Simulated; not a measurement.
# TiVC2 (R-3m): settings compared, part 2 of 2

## Step 4: Single point, LDA, collinear spin, ferromagnetic start, 9.17 Å³/atom (volume scaled by 0.96)

Contents of input.yaml:

```yaml
crystal:
  lattice:
    - [1.4784467715, 0.8535816415, 4.845218244]
    - [-1.4784467715, 0.8535816415, 4.845218244]
    - [0.0, -1.707163283, 4.845218244]
  atoms:
    - { symbol: V, position: [0.0, 0.0, 0.0], spin: 2.0 }
    - { symbol: Ti, position: [0.5, 0.5, 0.5], spin: 1.0 }
    - { symbol: C, position: [0.746917, 0.746917, 0.746917] }
    - { symbol: C, position: [0.253083, 0.253083, 0.253083] }
hamiltonian:
  xc: lda
  pseudopotentials: { kind: paw }
magnetization:
  spin_polarized: true
kpoints:
  mp_grid: { grid: [10, 10, 10] }
scf:
  occupations: { method: fermi_dirac, width: 0.05 }
output:
  forces: true
  stress: true
  eigenvalues: true
```

Run with:

```
$ dft run input.yaml --threads 2 --pin off --max-ram 5632MiB --backend cpu --events-out ev --progress --plain --runs-dir out
```

Run time: 7.5 s. Hardware: 2 threads of Arm Neoverse V2, shared host; peak memory 0.46 GiB.

The run converged. Its results:

| Property | Result |
| --- | --- |
| Free energy | -5799.7633 eV |
| Pressure | -3.8 GPa |
| Largest force | 0.023 eV/Å |
| Band gap on the k mesh | none (metal or under the smearing width) |
| Net moment | 0.00 μB per cell |
| Absolute moment | 0.00 μB per cell |

Caveat: the pressure holds a Pulay correction of +0.4 GPa for the finite cutoff; the PAW data sets come from PBE, with cores solved anew for the run's functional, which leaves a small shift of forces and pressure; the starting moments weren't kept.

## Step 5: Single point, LDA, collinear spin, ferromagnetic start, 9.36 Å³/atom (volume scaled by 0.98)

Edit input.yaml of step 4 so:

```diff
@@ -2,5 +2,5 @@
   lattice:
-    - [1.4784467715, 0.8535816415, 4.845218244]
-    - [-1.4784467715, 0.8535816415, 4.845218244]
-    - [0.0, -1.707163283, 4.845218244]
+    - [1.4886432783, 0.8594685975, 4.8786345982]
+    - [-1.4886432783, 0.8594685975, 4.8786345982]
+    - [0.0, -1.718937195, 4.8786345982]
   atoms:
```

Run with:

```
$ dft run input.yaml --threads 2 --pin off --max-ram 5632MiB --backend cpu --events-out ev --progress --plain --runs-dir out
```

Wall time 7.6 s (2 threads of Arm Neoverse V2, shared host); peak memory 0.47 GiB.

Results (log left out):

```yaml
Free_energy: -5799.7311 eV
Pressure: -9.7 GPa
Largest_force: 0.028 eV/Å
Band_gap_on_the_k_mesh: none (metal or under the smearing width)
Net_moment: 0.00 μB per cell
Absolute_moment: 0.00 μB per cell
```

Caveat: the pressure holds a Pulay correction of +0.4 GPa for the finite cutoff; the PAW data sets come from PBE, with cores solved anew for the run's functional, which leaves a small shift of forces and pressure; the starting moments weren't kept.

## Step 6: Single point, LDA, collinear spin, ferromagnetic start, 9.55 Å³/atom

Edit input.yaml of step 5 so:

```diff
@@ -2,5 +2,5 @@
   lattice:
-    - [1.4886432783, 0.8594685975, 4.8786345982]
-    - [-1.4886432783, 0.8594685975, 4.8786345982]
-    - [0.0, -1.718937195, 4.8786345982]
+    - [1.498701984, 0.8652759939, 4.9115993454]
+    - [-1.498701984, 0.8652759939, 4.9115993454]
+    - [0.0, -1.7305519878, 4.9115993454]
   atoms:
```

Potentials or basis: built-in PAW.

Run with:

```
$ dft run input.yaml --threads 2 --pin off --max-ram 5632MiB --backend cpu --events-out ev --progress --plain --runs-dir out
```

It took 7.6 s on 2 threads of Arm Neoverse V2, shared host; peak memory 0.47 GiB.

The run converged. Its results:

```
Free energy            : -5799.6722 eV
Pressure               : -15.0 GPa
Largest force          : 0.032 eV/Å
Band gap on the k mesh : none (metal or under the smearing width)
Net moment             : 0.00 μB per cell
Absolute moment        : 0.00 μB per cell
```

Caveat: the pressure holds a Pulay correction of +0.4 GPa for the finite cutoff; the PAW data sets come from PBE, with cores solved anew for the run's functional, which leaves a small shift of forces and pressure; the starting moments weren't kept.

## Step 7: Single point, LDA, collinear spin, ferromagnetic start, 9.75 Å³/atom (volume scaled by 1.02)

Edit input.yaml of step 6 so:

```diff
@@ -2,5 +2,5 @@
   lattice:
-    - [1.498701984, 0.8652759939, 4.9115993454]
-    - [-1.498701984, 0.8652759939, 4.9115993454]
-    - [0.0, -1.7305519878, 4.9115993454]
+    - [1.508627452, 0.8710064655, 4.9441274413]
+    - [-1.508627452, 0.8710064655, 4.9441274413]
+    - [0.0, -1.742012931, 4.9441274413]
   atoms:
```

Run with:

```
$ dft run input.yaml --threads 2 --pin off --max-ram 5632MiB --backend cpu --events-out ev --progress --plain --runs-dir out
```

It took 7.5 s on 2 threads of Arm Neoverse V2, shared host; peak memory 0.47 GiB.

It converged, with:

```
Free energy            : -5799.5894 eV
Pressure               : -19.7 GPa
Largest force          : 0.035 eV/Å
Band gap on the k mesh : none (metal or under the smearing width)
Net moment             : 0.00 μB per cell
Absolute moment        : 0.00 μB per cell
```

Caveat: the pressure holds a Pulay correction of +0.4 GPa for the finite cutoff; the PAW data sets come from PBE, with cores solved anew for the run's functional, which leaves a small shift of forces and pressure; the starting moments weren't kept.

## Step 8: Single point, LDA, collinear spin, ferromagnetic start, 9.94 Å³/atom (volume scaled by 1.04)

Edit input.yaml of step 7 so:

```diff
@@ -2,5 +2,5 @@
   lattice:
-    - [1.508627452, 0.8710064655, 4.9441274413]
-    - [-1.508627452, 0.8710064655, 4.9441274413]
-    - [0.0, -1.742012931, 4.9441274413]
+    - [1.5184240086, 0.8766625101, 4.9762330646]
+    - [-1.5184240086, 0.8766625101, 4.9762330646]
+    - [0.0, -1.7533250202, 4.9762330646]
   atoms:
```

Run with:

```
$ dft run input.yaml --threads 2 --pin off --max-ram 5632MiB --backend cpu --events-out ev --progress --plain --runs-dir out
```

Run time: 7.6 s. Hardware: 2 threads of Arm Neoverse V2, shared host; peak memory 0.47 GiB.

It converged, with:

```
Free energy            : -5799.4849 eV
Pressure               : -24.0 GPa
Largest force          : 0.038 eV/Å
Band gap on the k mesh : none (metal or under the smearing width)
Net moment             : 0.00 μB per cell
Absolute moment        : 0.00 μB per cell
```

Caveat: the pressure holds a Pulay correction of +0.4 GPa for the finite cutoff; the PAW data sets come from PBE, with cores solved anew for the run's functional, which leaves a small shift of forces and pressure; the starting moments weren't kept.

## Step 9: Single point, LDA, collinear spin, ferromagnetic start, 10.13 Å³/atom (volume scaled by 1.06)

Edit input.yaml of step 8 so:

```diff
@@ -2,5 +2,5 @@
   lattice:
-    - [1.5184240086, 0.8766625101, 4.9762330646]
-    - [-1.5184240086, 0.8766625101, 4.9762330646]
-    - [0.0, -1.7533250202, 4.9762330646]
+    - [1.5280957599, 0.8822464983, 5.0079296712]
+    - [-1.5280957599, 0.8822464983, 5.0079296712]
+    - [0.0, -1.7644929966, 5.0079296712]
   atoms:
@@ -23 +23,5 @@
   eigenvalues: true
+  write_density: true
+  write_potential: true
+  elf: true
+  volumetric_format: npy
```

Potentials or basis: built-in PAW.

Run with:

```
$ dft run input.yaml --threads 2 --pin off --max-ram 5632MiB --backend cpu --events-out ev --progress --plain --runs-dir out
```

It took 9.5 s on 2 threads of Arm Neoverse V2, shared host; peak memory 0.48 GiB.

Results (log left out):

```yaml
Free_energy: -5799.3611 eV
Pressure: -27.8 GPa
Largest_force: 0.040 eV/Å
Band_gap_on_the_k_mesh: none (metal or under the smearing width)
Net_moment: 0.00 μB per cell
Absolute_moment: 0.00 μB per cell
```

Caveat: the pressure holds a Pulay correction of +0.4 GPa for the finite cutoff; the PAW data sets come from PBE, with cores solved anew for the run's functional, which leaves a small shift of forces and pressure; the starting moments weren't kept.

## Step 10: Equation of state, LDA, collinear spin, ferromagnetic start

Potentials or basis: built-in PAW.

No new run: the results of the series are fitted here.

Results:

```
Equilibrium volume                        : 9.06 Å³/atom
Bulk modulus at fixed shape and positions : 314 GPa
Pressure derivative of the bulk modulus   : 4.1
```

Energy against volume, from the lowest point:
| volume (Å³/atom) | energy (meV/atom) |
| --- | --- |
| 8.981 | 0.00 |
| 9.172 | 0.62 |
| 9.363 | 8.67 |
| 9.554 | 23.40 |
| 9.745 | 44.12 |
| 9.936 | 70.23 |
| 10.127 | 101.18 |

Caveat: the cell was scaled at fixed shape and fractional positions, which overstates the stiffness of a crystal with free parameters, most of all of layers and chains.

## Step 11: Band structure, r2SCAN, collinear spin, ferromagnetic start

Contents of input.yaml:

```yaml
crystal:
  lattice:
    - [1.498701984, 0.8652759939, 4.9115993454]
    - [-1.498701984, 0.8652759939, 4.9115993454]
    - [0.0, -1.7305519878, 4.9115993454]
  atoms:
    - { symbol: V, position: [0.0, 0.0, 0.0], spin: 2.0 }
    - { symbol: Ti, position: [0.5, 0.5, 0.5], spin: 1.0 }
    - { symbol: C, position: [0.746917, 0.746917, 0.746917] }
    - { symbol: C, position: [0.253083, 0.253083, 0.253083] }
hamiltonian:
  xc: r2scan
  pseudopotentials: { kind: paw }
magnetization:
  spin_polarized: true
kpoints:
  mp_grid: { grid: [10, 10, 10] }
  band_path:
    path:
      - [[0.0, 0.0, 0.0], [0.5, 0.0, 0.0], [0.5, 0.1873572238, -0.1873572238]]
      - [[0.8126427762, 0.5, 0.1873572238], [0.5, 0.5, 0.5], [0.0, 0.0, 0.0], [0.3436786119, 0.0, -0.3436786119]]
      - [[0.6563213881, 0.3436786119, 0.0], [0.5, 0.5, 0.0], [0.6563213881, 0.6563213881, 0.1873572238], [0.5, 0.5, 0.5]]
      - [[0.5, 0.0, 0.0], [0.8126427762, 0.3436786119, 0.3436786119]]
    npoints: 14
scf:
  occupations: { method: fermi_dirac, width: 0.05 }
  n_extra_bands: 10
output:
  forces: true
  stress: true
  eigenvalues: true
  fatbands: false
```

Run with:

```
$ dft run input.yaml --threads 2 --pin off --max-ram 5632MiB --backend cpu --events-out ev --progress --plain --runs-dir out
```

Run time: 35 s. Hardware: 2 threads of Arm Neoverse V2, shared host; peak memory 0.63 GiB.

The run converged. Its results:

| Quantity | Value |
| --- | --- |
| Free energy | -5927.8662 eV |
| Pressure | -2.6 GPa |
| Band gap on the k mesh | none (metal or under the smearing width) |
| Net moment | 0.00 μB per cell |
| Absolute moment | 0.00 μB per cell |

Forces in eV/Å, atoms in the order of the input:
```
V    0.000  0.000  0.000
Ti   0.000  0.000  0.000
C    0.000  0.000 -0.003
C    0.000  0.000  0.003
```

Levels at the corners of the path, in eV from the Fermi level:
Spin up:
```tsv
point	band 15	band 16	band 17	band 18	band 19	band 20
Γ	-0.48	-0.38	0.57	0.57	1.10	1.12
L	-3.25	-2.77	0.17	0.96	1.29	2.13
B1	-3.40	-3.36	0.81	1.25	1.47	2.41
B	-3.40	-3.36	0.81	1.25	1.47	2.41
Z	-2.34	-2.34	0.06	0.06	1.46	1.46
Γ	-0.48	-0.38	0.57	0.57	1.10	1.12
X	-3.58	-3.29	0.85	1.35	1.45	2.43
Q	-3.58	-3.29	0.85	1.35	1.45	2.43
F	-2.63	-0.88	-0.88	1.19	1.62	1.72
P1	-2.77	-1.23	-0.82	1.19	1.63	2.08
Z	-2.34	-2.34	0.06	0.06	1.46	1.46
L	-3.25	-2.77	0.17	0.96	1.29	2.13
P	-2.77	-1.23	-0.82	1.19	1.63	2.08
```
Spin down:
```csv
point,band 15,band 16,band 17,band 18,band 19,band 20
Γ,-0.48,-0.38,0.57,0.57,1.10,1.12
L,-3.25,-2.77,0.17,0.96,1.29,2.13
B1,-3.40,-3.36,0.81,1.25,1.47,2.41
B,-3.40,-3.36,0.81,1.25,1.47,2.41
Z,-2.34,-2.34,0.06,0.06,1.46,1.46
Γ,-0.48,-0.38,0.57,0.57,1.10,1.12
X,-3.58,-3.29,0.85,1.35,1.45,2.43
Q,-3.58,-3.29,0.85,1.35,1.45,2.43
F,-2.63,-0.88,-0.88,1.19,1.62,1.72
P1,-2.77,-1.23,-0.82,1.19,1.63,2.08
Z,-2.34,-2.34,0.06,0.06,1.46,1.46
L,-3.25,-2.77,0.17,0.96,1.29,2.13
P,-2.77,-1.23,-0.82,1.19,1.63,2.08
```

Caveat: the magnetic or orbital state may not be the lowest; the PAW data sets come from PBE, with cores solved anew for the run's functional, which leaves a small shift of forces and pressure; the starting moments weren't kept.

## Step 12: Overview

```csv
task,level,cutoff (eV),points for each segment of the path,gap on the mesh (eV),pressure (GPa),moment (μB)
band structure,LDA,420,14,none,-15.0,0.00
equation of state,LDA,420,-,-,-,-
band structure,r2SCAN,500,14,none,-2.6,0.00
```

Alike in all rows: potentials or basis built-in PAW; spin collinear, ferromagnetic start; cell as given; k mesh 10 × 10 × 10; smearing fermi-dirac 0.05 eV.

Caveats: the PAW data sets come from PBE, with cores solved anew for the run's functional, which leaves a small shift of forces and pressure (some runs); the starting moments weren't kept (some runs); the cell was scaled at fixed shape and fractional positions, which overstates the stiffness of a crystal with free parameters, most of all of layers and chains (some runs); the magnetic or orbital state may not be the lowest (some runs).

Absolute energies hang on the potentials; compare differences alone.
